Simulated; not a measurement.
# KTaO3 (P1): convergence with xc grid

Aim: find how far xc grid must go before the results for KTaO3 settle, at LDA+U. This setting moves, with any that are tied to it; all else stays.

Program: an electronic-structure code. These are calculated values, not measurements. Logs are shortened: lines on timing, memory, paths and dates and some standing lists are left out, and cuts for length are marked.

## (1) The cell of the first run

The typed cell holds 5 atoms: a = 3.988 Å, b = 3.988 Å, c = 3.988 Å, α = 90.00°, β = 90.00°, γ = 90.00°.

The cell isn't the ideal one: atoms moved at random, drawn with an rms of 0.05 Å.

## (2) With xc grid 1

Contents of input.yaml:

```yaml
crystal:
  lattice:
    - [3.9883, 0.0, 0.0]
    - [0.0, 3.9883, 0.0]
    - [0.0, 0.0, 3.9883]
  atoms:
    - { symbol: Ta, position: [-0.008794, 0.006374, -0.013173] }
    - { symbol: K, position: [0.508673, 0.497775, 0.522552] }
    - { symbol: O, position: [-0.003495, 0.001027, 0.489911] }
    - { symbol: O, position: [0.000473, 0.504243, 0.001769] }
    - { symbol: O, position: [0.495408, 0.00732, -0.004128] }
hamiltonian:
  xc: lda
  pseudopotentials: { kind: paw }
  hubbard: { sites: [{ species: Ta, l: d, u_eff: 4.5 }] }
kpoints:
  mp_grid: { grid: [5, 5, 5] }
scf:
  occupations: { method: fermi_dirac, width: 0.05 }
output:
  forces: true
  stress: true
  eigenvalues: true
basis:
  xc_grid: 1
```

Potentials or basis: built-in PAW.

Started as:

```console
dft run input.yaml --threads 2 --pin off --max-ram 5632MiB --backend cpu --events-out ev --progress --plain --runs-dir out
```

The log of the run:

```text
Warning: RAYON_NUM_THREADS=2 ignored (pool sized by the plan → 2); use --threads N
Ta: projections on atomic orbitals take those of the free atom [Kr 4d10 4f14] 5s2 5p6 5d3 6s2, of charge +0.00 (hamiltonian.pseudopotentials.projection_atoms); the dataset's partial waves leave at most 6.0e-5 of an orbital's norm unspanned inside its sphere
K: projections on atomic orbitals take those of the free atom [Ne] 3s2 3p6 4s1, of charge +0.00 (hamiltonian.pseudopotentials.projection_atoms); the dataset's partial waves leave at most 2.3e-7 of an orbital's norm unspanned inside its sphere
O: projections on atomic orbitals take those of the free atom [He] 2s2 2p4, of charge +0.00 (hamiltonian.pseudopotentials.projection_atoms); the dataset's partial waves leave at most 1.9e-8 of an orbital's norm unspanned inside its sphere
Engine: dft, x86_64-unknown-linux-gnu
Pseudopotentials: kind: paw
Pseudopotential: Ta, paw, valence charge 13, recommended cutoff 420 eV (normal), Ta.paw
Pseudopotential: K, paw, valence charge 9, recommended cutoff 420 eV (normal), K.paw
Pseudopotential: O, paw, valence charge 6, recommended cutoff 420 eV (normal), O.paw
Functional definition: SPW92
  exchange = slater_x
  correlation = pw_c
Crystal: 5 atoms, lattice volume = 63.440 Å³
Basis set: ecut = 420 eV, 1237 PW (Γ)
Bands: 25, of which v1, the nominal top of the filled ones, is band 20 counted from 1 (19 counted from 0)
Symmetry: 1 space group operations
Space group: P1 (ITA 1), of the structure as read, at distance tolerance 4.0e-5 Å
k-points: 63 of 125 (time reversal used)
Non-local potential: Ta, projectors of the file, l = 0: 3, l = 1: 2, l = 2: 2, l = 3: 1
Non-local potential: K, projectors of the file, l = 0: 3, l = 1: 2, l = 2: 2
Non-local potential: O, projectors of the file, l = 0: 2, l = 1: 2, l = 2: 1
PAW form: soft (Blöchl's): semilocal exchange-correlation on the pseudo side does not see the compensation charge
PAW frozen core: Ta, regenerated for the run's functional, and the local potential with it (the file was generated under x = pbe(κ = 0.804, μ = 0.2195149727645171), c = pbe(β = 0.06672455060314922))
PAW frozen core: K, regenerated for the run's functional, and the local potential with it (the file was generated under x = pbe(κ = 0.804, μ = 0.2195149727645171), c = pbe(β = 0.06672455060314922))
PAW frozen core: O, regenerated for the run's functional, and the local potential with it (the file was generated under x = pbe(κ = 0.804, μ = 0.2195149727645171), c = pbe(β = 0.06672455060314922))
PAW one-centre angular grid: Ta, 590 points (default); XC on 64 Gauss nodes
PAW one-centre angular grid: K, 110 points (default); XC on 64 Gauss nodes
PAW one-centre angular grid: O, 110 points (default); XC on 64 Gauss nodes
Initial density: superposition of atomic densities (chi_scale 0.1, normalization cell, long waves kept (reshape's long-wave potential 0.00 eV rms))
Initial wavefunctions: pseudopotential atomic-orbital guess
Functional: x = slater, c = lda
SCF iter   1: F=—  HF=-12847.065653 eV  |F-HF|=—  |Δ(HF+E_count)|=         —  Δρ=5.94e-2  dr2=2.32e0  ethr=3.10e-3  ⟨swp⟩=6.4  Hψ=7932  notcnv=0
preconditioner: auto → Resta (q_TF=auto, 2.526 Å⁻¹)  ε∞=4.4  [insulator: Δε(μ)=3.423 eV  Ē_g=13.915 eV  σ=0.050 eV  W_gap=1.00  n_scr=18 (ndim 8)  ℏωp=25.5 eV  f_vac=0.000  D(μ)=0.00/eV (n_scr^D=0)  ε∞_Penn≈4.4]
SCF iter   2: F=—  HF=-12846.484275 eV  |F-HF|=—  |Δ(HF+E_count)|=   5.81e-1  Δρ=3.22e-2  dr2=5.71e-1  ethr=3.10e-3  ⟨swp⟩=2.3  Hψ=3103  notcnv=0  defer=63
SCF iter   3: F=—  HF=-12846.321778 eV  |F-HF|=—  |Δ(HF+E_count)|=   1.62e-1  Δρ=1.22e-2  dr2=8.88e-2  ethr=1.43e-3  ⟨swp⟩=3.2  Hψ=2850  notcnv=0  defer=63
SCF iter   4: F=—  HF=-12846.301145 eV  |F-HF|=—  |Δ(HF+E_count)|=   2.06e-2  Δρ=3.99e-3  dr2=8.56e-3  ethr=2.22e-4  ⟨swp⟩=3.1  Hψ=3177  notcnv=0  defer=63
SCF iter   5: F=—  HF=-12846.299335 eV  |F-HF|=—  |Δ(HF+E_count)|=   1.81e-3  Δρ=7.37e-4  dr2=3.85e-4  ethr=2.14e-5  ⟨swp⟩=2.1  Hψ=2308  notcnv=0  defer=63
SCF iter   6: F=—  HF=-12846.299259 eV  |F-HF|=—  |Δ(HF+E_count)|=   7.60e-5  Δρ=1.57e-4  dr2=1.19e-5  ethr=9.61e-7  ⟨swp⟩=2.0  Hψ=2150  notcnv=0  defer=63
SCF iter   7: F=—  HF=-12846.299260 eV  |F-HF|=—  |Δ(HF+E_count)|=   1.42e-6  Δρ=1.11e-4  dr2=6.10e-6  ethr=2.98e-8  ⟨swp⟩=2.1  Hψ=2482  notcnv=0  defer=63
SCF iter   8: F=—  HF=-12846.299259 eV  |F-HF|=—  |Δ(HF+E_count)|=   1.34e-6  Δρ=2.07e-5  dr2=2.08e-7  ethr=1.53e-8  ⟨swp⟩=2.0  Hψ=2421  notcnv=0  defer=61
SCF iter   9: F=-12846.299259 eV  HF=-12846.299259 eV  |F-HF|=1.07e-10  |Δ(HF+E_count)|=   5.64e-9  Δρ=2.77e-6  dr2=3.35e-9  ethr=2.50e-10  ⟨swp⟩=12.0  Hψ=7491  notcnv=0
SCF 1 converged in 9 iterations: F = -12846.299259 eV  dr2 = 3.35e-9
SCF converged after 9 iterations
Free energy (F): -12846.299259 eV
Harris-Foulkes:  -12846.299259 eV  (|F-HF|=1.07e-10)
Internal energy: -12846.299259 eV  (E = F + TS)
E sigma→0 (E₀):  -12846.299259 eV
Fermi energy:    9.904259 eV
--- Per-component energies (eV) ---
  E_band       = -262.764553
  E_kinetic    = 1140.784220
  E_local      = -2228.986282  (includes V_loc(G=0)·N_el)
  E_nonlocal   = 184.131344
  E_hartree    = 772.553889
  E_xc         = -567.431689
  E_vxc        = -647.493050  (∫ρ·V_xc dr)
  E_hubbard    = 4.538917  (on-site DFT+U / exact-exchange correction)
  E_vhub       = 2.685387  (the Hubbard potential's part of the band-sum identity)
  E_paw        = -9333.050071  (= ΣΔE_a)
  E_vpaw       = -259.002450  (= ΣTr[D̂ρ^β])
  E_aug_tail   = 0.007605  (compensation charges beyond the density's cutoff)
  E_ewald      = -2819.654359
  E_core_change = 0.807167  (= ΣΔE_core)
  E_smearing   = -0.000000  (= −TS)
  E_closure    = -0.000000  (closes the sum)
  Σ components = -12846.299259   (vs F -12846.299259, Δ=0.00e0)
--- Forces (eV/Å), atoms counted from 1 ---
  atom   1  Ta     0.20328275    -0.09905578     0.37214206
  atom   2  K     -0.22782784     0.11746852    -0.48005671
  atom   3  O     -0.02798857     0.04522478     0.43678070
  atom   4  O     -0.08537633    -0.01104379    -0.21010337
  atom   5  O      0.13789509    -0.05256233    -0.11877566
  max |Σ_I F_I| component: 3.14e-5 eV/Å
--- Stress (GPa, compression-positive) ---
       -4.071687      -0.057473       0.228061
       -0.057473      -4.163383      -0.177644
        0.228061      -0.177644      -4.275809
  P = ⅓ Tr σ = -4.1703 GPa (-41.703 kbar)
--- Band table (eV; the first three rows and the last of 63) ---
  k-point 0: bands = ["-59.6647", "-26.1418", "-26.1402", "-26.1391", "-18.4230", "-8.7222", "-7.8084", "-7.7994", "-2.1935", "-2.1897", "-2.1760", "6.0482", "6.0533", "6.0571", "7.4994", "7.5036", "7.5170", "7.9062", "7.9193", "7.9273", "11.2316", "11.2566", "11.2783", "14.8352", "15.3492"]
  k-point 1: bands = ["-59.6644", "-26.1662", "-26.1404", "-26.1390", "-18.4125", "-8.6235", "-7.7968", "-7.6124", "-2.1741", "-2.1705", "-2.1217", "5.0788", "6.0185", "6.0317", "7.0390", "7.0529", "7.1123", "7.3299", "7.7851", "7.7973", "11.2897", "12.1978", "12.2099", "15.3628", "15.4621"]
  k-point 2: bands = ["-59.6626", "-26.2104", "-26.1385", "-26.1370", "-18.3955", "-8.5555", "-7.7845", "-7.1379", "-2.1436", "-2.1403", "-2.0302", "3.3662", "5.9872", "6.0218", "6.4221", "6.4514", "6.4647", "7.0637", "7.6959", "7.7061", "11.3769", "13.6287", "13.6381", "15.3851", "16.6132"]
  k-point 62: bands = ["-59.6635", "-26.2098", "-26.1625", "-26.1612", "-18.3731", "-8.1019", "-7.5326", "-7.1701", "-2.2384", "-2.1784", "-2.0579", "3.3618", "4.9489", "5.1508", "5.2953", "5.5516", "6.1906", "7.6051", "7.6702", "7.9346", "12.8536", "13.8841", "13.9597", "17.4609", "17.5407"]
Occupation matrices written to <dir>
```

occupation_matrices:

```text
# The occupation matrices of the corrected shells as a run of the program 0.0.0 ended. An entry of
# hamiltonian.hubbard.sites starts from them by `starting_ns: <path of this file>`, where that key's refused
# combinations let it.
# Free energy -12846.299259 eV.
# projection_atom_Ta: [Kr 4d10 4f14] 5s2 5p6 5d3 6s2
# projection_atom_K: [Ne] 3s2 3p6 4s1
# projection_atom_O: [He] 2s2 2p4
format: dft-occupation-matrices/1
state: converged
spin: unpolarized
projectors: all-electron-ortho-atomic
projection_frame: null
lattice: # Å
  - [3.9883, 0.0, 0.0]
  - [0.0, 3.9883, 0.0]
  - [0.0, 0.0, 3.9883]
atoms: # fractions of the lattice vectors
  - {symbol: Ta, position: [-0.008794, 0.006374, -0.013173]}
  - {symbol: K, position: [0.508673, 0.497775, 0.522552]}
  - {symbol: O, position: [-0.003495, 0.001027, 0.489911]}
  - {symbol: O, position: [0.000473, 0.504243, 0.001769]}
  - {symbol: O, position: [0.495408, 0.00732, -0.004128]}
sites: # a site counts the atoms from 0
  - {site: 0, l: d, shell: 5, starting_ns: [{spin: up, occupation_matrix: site0_d}]} # 2.841 electrons, filled orbitals 0
occupation_matrices: # on the real harmonics m = 0, +1, -1, ... of the Cartesian axes; of spinors up first
  site0_d:
    matrix:
      - [0.33408395720778766, 5.472941059591299e-6, 3.063100220669702e-6, -9.810343316150228e-5, -3.731366593412825e-5]
      - [5.472941059591299e-6, 0.25095191092421704, 1.4185990392848982e-7, 8.418828085554456e-5, -0.00012524373100162363]
      - [3.063100220669702e-6, 1.4185990392848982e-7, 0.2509794184229845, 4.6005474795601866e-5, 3.116198854707715e-5]
      - [-9.810343316150228e-5, 8.418828085554456e-5, 4.6005474795601866e-5, 0.3339699166176697, -1.110301211095307e-5]
      - [-3.731366593412825e-5, -0.00012524373100162363, 3.116198854707715e-5, -1.110301211095307e-5, 0.2505579882988615]
```

Wall time 15 s (2 threads of Intel Xeon at 2.50GHz (Skylake/Cascade Lake), shared host); peak memory 0.48 GiB.

Results:

```
Free energy            : -12846.2993 eV
Pressure               : -4.2 GPa
Largest force          : 0.544 eV/Å
Band gap on the k mesh : 2.74 eV, indirect (least direct gap 3.30 eV)
```

## (3) With xc grid 2

input.yaml, as its differences from that of step 2:

```diff
@@ -24,2 +24,2 @@
 basis:
-  xc_grid: 1
+  xc_grid: 2
```

Potentials or basis: built-in PAW.

Started as:

```console
dft run input.yaml --threads 2 --pin off --max-ram 5632MiB --backend cpu --events-out ev --progress --plain --runs-dir out
```

Run time: 14 s. Hardware: 2 threads of Intel Xeon at 2.50GHz (Skylake/Cascade Lake), shared host; peak memory 0.49 GiB.

Results:

```yaml
Free_energy: -12846.2993 eV
Pressure: -4.2 GPa
Largest_force: 0.544 eV/Å
Band_gap_on_the_k_mesh: 2.74 eV, indirect (least direct gap 3.30 eV)
```

## (4) With xc grid 3

input.yaml, as its differences from that of step 3:

```diff
@@ -24,2 +24,2 @@
 basis:
-  xc_grid: 2
+  xc_grid: 3
```

Started as:

```console
dft run input.yaml --threads 2 --pin off --max-ram 5632MiB --backend cpu --events-out ev --progress --plain --runs-dir out
```

Run time: 14 s. Hardware: 2 threads of Intel Xeon at 2.50GHz (Skylake/Cascade Lake), shared host; peak memory 0.49 GiB.

Results (log left out):

```
Free energy            : -12846.2993 eV
Pressure               : -4.2 GPa
Largest force          : 0.544 eV/Å
Band gap on the k mesh : 2.74 eV, indirect (least direct gap 3.30 eV)
```

## (5) With xc grid 4

input.yaml, as its differences from that of step 4:

```diff
@@ -24,2 +24,2 @@
 basis:
-  xc_grid: 3
+  xc_grid: 4
```

Started as:

```console
dft run input.yaml --threads 2 --pin off --max-ram 5632MiB --backend cpu --events-out ev --progress --plain --runs-dir out
```

Wall time 14 s (2 threads of Intel Xeon at 2.50GHz (Skylake/Cascade Lake), shared host); peak memory 0.5 GiB.

Results (log left out):

- Free energy: -12846.2993 eV
- Pressure: -4.2 GPa
- Largest force: 0.544 eV/Å
- Band gap on the k mesh: 2.74 eV, indirect (least direct gap 3.30 eV)

## (6) With xc grid 5

input.yaml, as its differences from that of step 5:

```diff
@@ -24,2 +24,2 @@
 basis:
-  xc_grid: 4
+  xc_grid: 5
```

Potentials or basis: built-in PAW.

Started as:

```console
dft run input.yaml --threads 2 --pin off --max-ram 5632MiB --backend cpu --events-out ev --progress --plain --runs-dir out
```

Run time: 14 s. Hardware: 2 threads of Intel Xeon at 2.50GHz (Skylake/Cascade Lake), shared host; peak memory 0.52 GiB.

It converged, with:

| Property | Result |
| --- | --- |
| Free energy | -12846.2993 eV |
| Pressure | -4.2 GPa |
| Largest force | 0.544 eV/Å |
| Band gap on the k mesh | 2.74 eV, indirect (least direct gap 3.30 eV) |

## (7) Summary

| xc grid | energy less the tightest run, at zero smearing (meV/atom) | SCF cycles | CPU time (s) | peak memory (GiB) |
| --- | --- | --- | --- | --- |
| 1 | 0.00 | 9 | 27 | 0.48 |
| 2 | 0.00 | 9 | 26 | 0.49 |
| 3 | 0.00 | 9 | 26 | 0.49 |
| 4 | 0.00 | 9 | 27 | 0.5 |
| 5 | 0.00 | 9 | 26 | 0.52 |

Against the tightest run, the energy stays within 1 meV/atom from 1 on. The tightest run that finished is the yardstick and may itself not be fully converged.

Caveats: odd divisions of the mesh miss points on the zone boundary, where band edges often lie, so the gap on the mesh can be too wide; spin-orbit coupling is left out, which moves the levels of the heavy elements; the PAW data sets come from PBE, with cores solved anew for the run's functional, which leaves a small shift of forces and pressure.
